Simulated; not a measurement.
The system is Mo2Rh.

```
Rh Mo
1.0
     0.00000    1.97375    6.20880
     1.87533    0.00000    6.20880
     1.87533    1.97375    0.00000
Rh Mo
1 2
Direct
  0.00000 0.00000 0.00000
  0.65942 0.65942 0.34058
  0.34058 0.34058 0.65942
```

The cell comes from a database or a generator and needn't be the stable form of this composition.

Base run:

* Program: an electronic-structure code
* Functional: PBEsol
* Potentials or basis: all-electron LAPW, scalar-relativistic
* Cutoff: 250 eV
* Density cutoff: 1001 eV
* Basis error allowed: 0.002 eV/atom
* k mesh: 10 × 10 × 10
* Occupations: fermi-dirac, width 0.05 eV
* Spin: no spin polarisation

Its results: pressure -10.9 GPa; largest force 0.266 eV/Å.

Q: The run is repeated on the same cell with these changes: functional from PBEsol to LDA. What comes out?

A: Pressure -15.8 GPa; largest force 0.335 eV/Å.

LDA binds more tightly than PBEsol, so the same cell stands under less pressure.

Not every run made on this cell is shown here.

Wall-clock times with 3 atoms in the input: LDA band structure, 61 s; PBEsol band structure, 64 s. They ran on 2 threads of Arm Neoverse V2. The times give a sense of scale, and aren't a controlled comparison. The hosts were shared with other jobs. The program was a development build.
